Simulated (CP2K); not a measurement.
**BrCl (bromine chloride) at PM3**

Aim: the vertical singlet–triplet gap of BrCl (bromine chloride) at PM3, from 2 runs. 

The results are computed with CP2K 2026.2.

12 further runs of the same task are left out: 6 that didn't finish, 6 set aside as unsound or not needed.

**The experiment to reproduce.**

From NIST CCCBDB, for the gas: dipole moment 0.52 D.

How close the calculation comes is told below.

### 1 The system as given

The species is BrCl (2 atoms), meant as a singlet with charge 0. As SMILES, `ClBr`. The bond length is the measured one.

Bond lengths: Cl1–Br2 2.136 Å.

### 2 The energy at PM3

The input, job.inp:

```
&GLOBAL
   PROJECT job
   RUN_TYPE ENERGY
   PRINT_LEVEL MEDIUM
&END GLOBAL

&FORCE_EVAL
   METHOD QUICKSTEP
   &DFT
      &QS
         METHOD PM3
         EPS_DEFAULT 1.0E-10
         &SE
            &COULOMB
               CUTOFF [angstrom] 50
               RC_RANGE [angstrom] 0
            &END COULOMB
            &EXCHANGE
               CUTOFF [angstrom] 50
               RC_RANGE [angstrom] 0
            &END EXCHANGE
         &END SE
      &END QS
      &POISSON
         PERIODIC NONE
         POISSON_SOLVER ANALYTIC
      &END POISSON
      &SCF
         SCF_GUESS ATOMIC
         EPS_SCF 1.0E-06
         MAX_SCF 150
         ADDED_MOS 4
         &DIAGONALIZATION
            ALGORITHM STANDARD
         &END DIAGONALIZATION
         &MIXING
            METHOD DIRECT_P_MIXING
            ALPHA 0.4
         &END MIXING
      &END SCF
      &PRINT
         &MOMENTS
            PERIODIC F
            REFERENCE COM
            MAX_MOMENT 1
         &END MOMENTS
         &MO ON
            ENERGIES T
            OCCUPATION_NUMBERS T
            NDIGITS 6
            &EACH
               QS_SCF 0
            &END EACH
            ADD_LAST NUMERIC
         &END MO
         &HIRSHFELD OFF
         &END HIRSHFELD
      &END PRINT
   &END DFT
   &SUBSYS
      &CELL
         ABC 8 8 10.1
         PERIODIC NONE
      &END CELL
      &COORD
         Cl     4.000000     4.000000     3.981967
         Br     4.000000     4.000000     6.118032
      &END COORD
   &END SUBSYS
&END FORCE_EVAL
```

Started as:

```
$ OMP_NUM_THREADS=1 cp2k.psmp job.inp > job.out
```

Standard output:

```text
CP2K| version string:                                       CP2K version 2026.2
[...]
 GLOBAL| Method name                                                        CP2K
[...]
 GLOBAL| Run type                                                         ENERGY
[...]
 *** WARNING in qs_environment.F:2210 :: More added MOs requested than     ***
 *** available. The full set of unoccupied MOs will be used. Use           ***
 *** 'ADDED_MOS -1' to always use all available MOs and to get rid of this ***
[...]
                             - Atoms:                                          2
[...]
                             - Spherical basis functions:                      8
[...]
 Number of electrons:                                                         14
[...]
     1 P_Mix/Diag. 0.40E+00    0.0     1.13266700       -23.7233017584 -2.37E+01
[...]
    15 DIIS/Diag.  0.47E-08    0.0     2.6477E-09       -24.6323538330 -2.24E-12
  *** SCF run converged in    15 steps ***
  Core-core repulsion energy [eV]:                            307.21377818727740
  Core Hamiltonian energy [eV]:                             -1079.51089342528030
  Two-electron integral energy [eV]:                          204.03335959691699
  Electronic energy [eV]:                                    -977.49421362682176
  Total energy [eV]:                                         -670.28043543954436
  Atomic reference energy [eV]:                               670.15152633778814
  Heat of formation [kcal/mol]:                                -2.97271474254458
[...]
 SE_DIPOLE| Moment [Debye]         -0.00000000      -0.00000000      -0.11365227
 SE_DIPOLE| Derivative [a.u.]       0.00000000       0.00000000       0.00000000
 ENERGY| Total FORCE_EVAL ( QS ) energy [hartree]            -24.632353832973010
[...]
```

Run time: 0.2 s. Hardware: 1 thread of Arm Neoverse V2, shared host.

### 3 The triplet at the same level

The input, job.inp:

```
&global
 project_name job
 run_type ENERGY
 print_level MEDIUM
&end global

&force_eval
 method Quickstep
 &dft
  multiplicity 3
  spin_polarized T
  &qs
   method PM3
   eps_default 1.0E-10
   &se
    &coulomb
     cutoff [angstrom] 50
     rc_range [angstrom] 0
    &end coulomb
    &exchange
     cutoff [angstrom] 50
     rc_range [angstrom] 0
    &end exchange
   &end se
  &end qs
  &poisson
   periodic NONE
   poisson_solver ANALYTIC
  &end poisson
  &scf
   scf_guess ATOMIC
   eps_scf 1.0E-06
   max_scf 150
   added_mos 4
   &diagonalization
    algorithm STANDARD
   &end diagonalization
   &mixing
    method DIRECT_P_MIXING
    alpha 0.4
   &end mixing
  &end scf
  &print
   &moments
    periodic F
    reference COM
    max_moment 1
   &end moments
   &mo ON
    energies T
    occupation_numbers T
    ndigits 6
    &each
     qs_scf 0
    &end each
    add_last NUMERIC
   &end mo
   &hirshfeld OFF
   &end hirshfeld
  &end print
 &end dft
 &subsys
  &cell
   abc 8 8 10.1
   periodic NONE
  &end cell
  &coord
   Cl     4.000000     4.000000     3.981967
   Br     4.000000     4.000000     6.118032
  &end coord
 &end subsys
&end force_eval
```

Started as:

```
$ OMP_NUM_THREADS=1 cp2k.psmp -i job.inp > job.out 2>&1
```

Standard output:

```text
CP2K| version string:                                       CP2K version 2026.2
[...]
 GLOBAL| Method name                                                        CP2K
[...]
 GLOBAL| Run type                                                         ENERGY
[...]
 *** WARNING in qs_environment.F:2191 :: More ADDED_MOs requested for beta ***
 *** spin than available.                                                  ***
 *** WARNING in qs_environment.F:2210 :: More added MOs requested than     ***
 *** available. The full set of unoccupied MOs will be used. Use           ***
 *** 'ADDED_MOS -1' to always use all available MOs and to get rid of this ***
[...]
                             - Atoms:                                          2
[...]
                             - Spherical basis functions:                      8
[...]
 Number of electrons:                                                          8
[...]
     1 P_Mix/Diag. 0.40E+00    0.0     0.79692122       -23.7233017584 -2.37E+01
[...]
    18 DIIS/Diag.  0.20E-06    0.0     0.00000052       -24.5635356705 -1.26E-12
  *** SCF run converged in    18 steps ***
  Core-core repulsion energy [eV]:                            307.21377818727740
  Core Hamiltonian energy [eV]:                             -1078.32152167514641
  Two-electron integral energy [eV]:                          205.39989096663965
  Electronic energy [eV]:                                    -975.62157619182642
  Total energy [eV]:                                         -668.40779800454914
  Atomic reference energy [eV]:                               670.15152633778814
  Heat of formation [kcal/mol]:                                40.21133382043055
[...]
 SE_DIPOLE| Moment [Debye]         -0.00000000       0.00000000       0.41254894
 SE_DIPOLE| Derivative [a.u.]       0.00000000       0.00000000       0.00000000
 ENERGY| Total FORCE_EVAL ( QS ) energy [hartree]            -24.563535670513257
[...]
```

It took 0.2 s on 1 thread of Arm Neoverse V2, shared host.

### 4 Results

At PM3:

| quantity | value |
| --- | --- |
| singlet: total energy | -24.63235 Eh |
| singlet: dipole moment | 0.11 D |
| singlet: HOMO energy | -10.90 eV |
| singlet: LUMO energy | -1.95 eV |
| singlet: HOMO–LUMO gap | 8.95 eV |
| singlet: heat of formation | -3.0 kcal/mol |
| triplet: total energy | -24.56354 Eh |
| triplet: dipole moment | 0.41 D |
| triplet: HOMO energy (highest over α and β) | -9.04 eV |
| triplet: LUMO energy (lowest over α and β) | -3.85 eV |
| triplet: heat of formation | 40.2 kcal/mol |
| vertical energy of the triplet above the singlet | 1.873 eV |

**Reading.** At this shape the triplet lies 1.87 eV (43 kcal/mol) above the singlet. Experiment gives 0.52 D for the dipole moment (NIST CCCBDB), so the computed value is 0.41 D (78 %) too low.
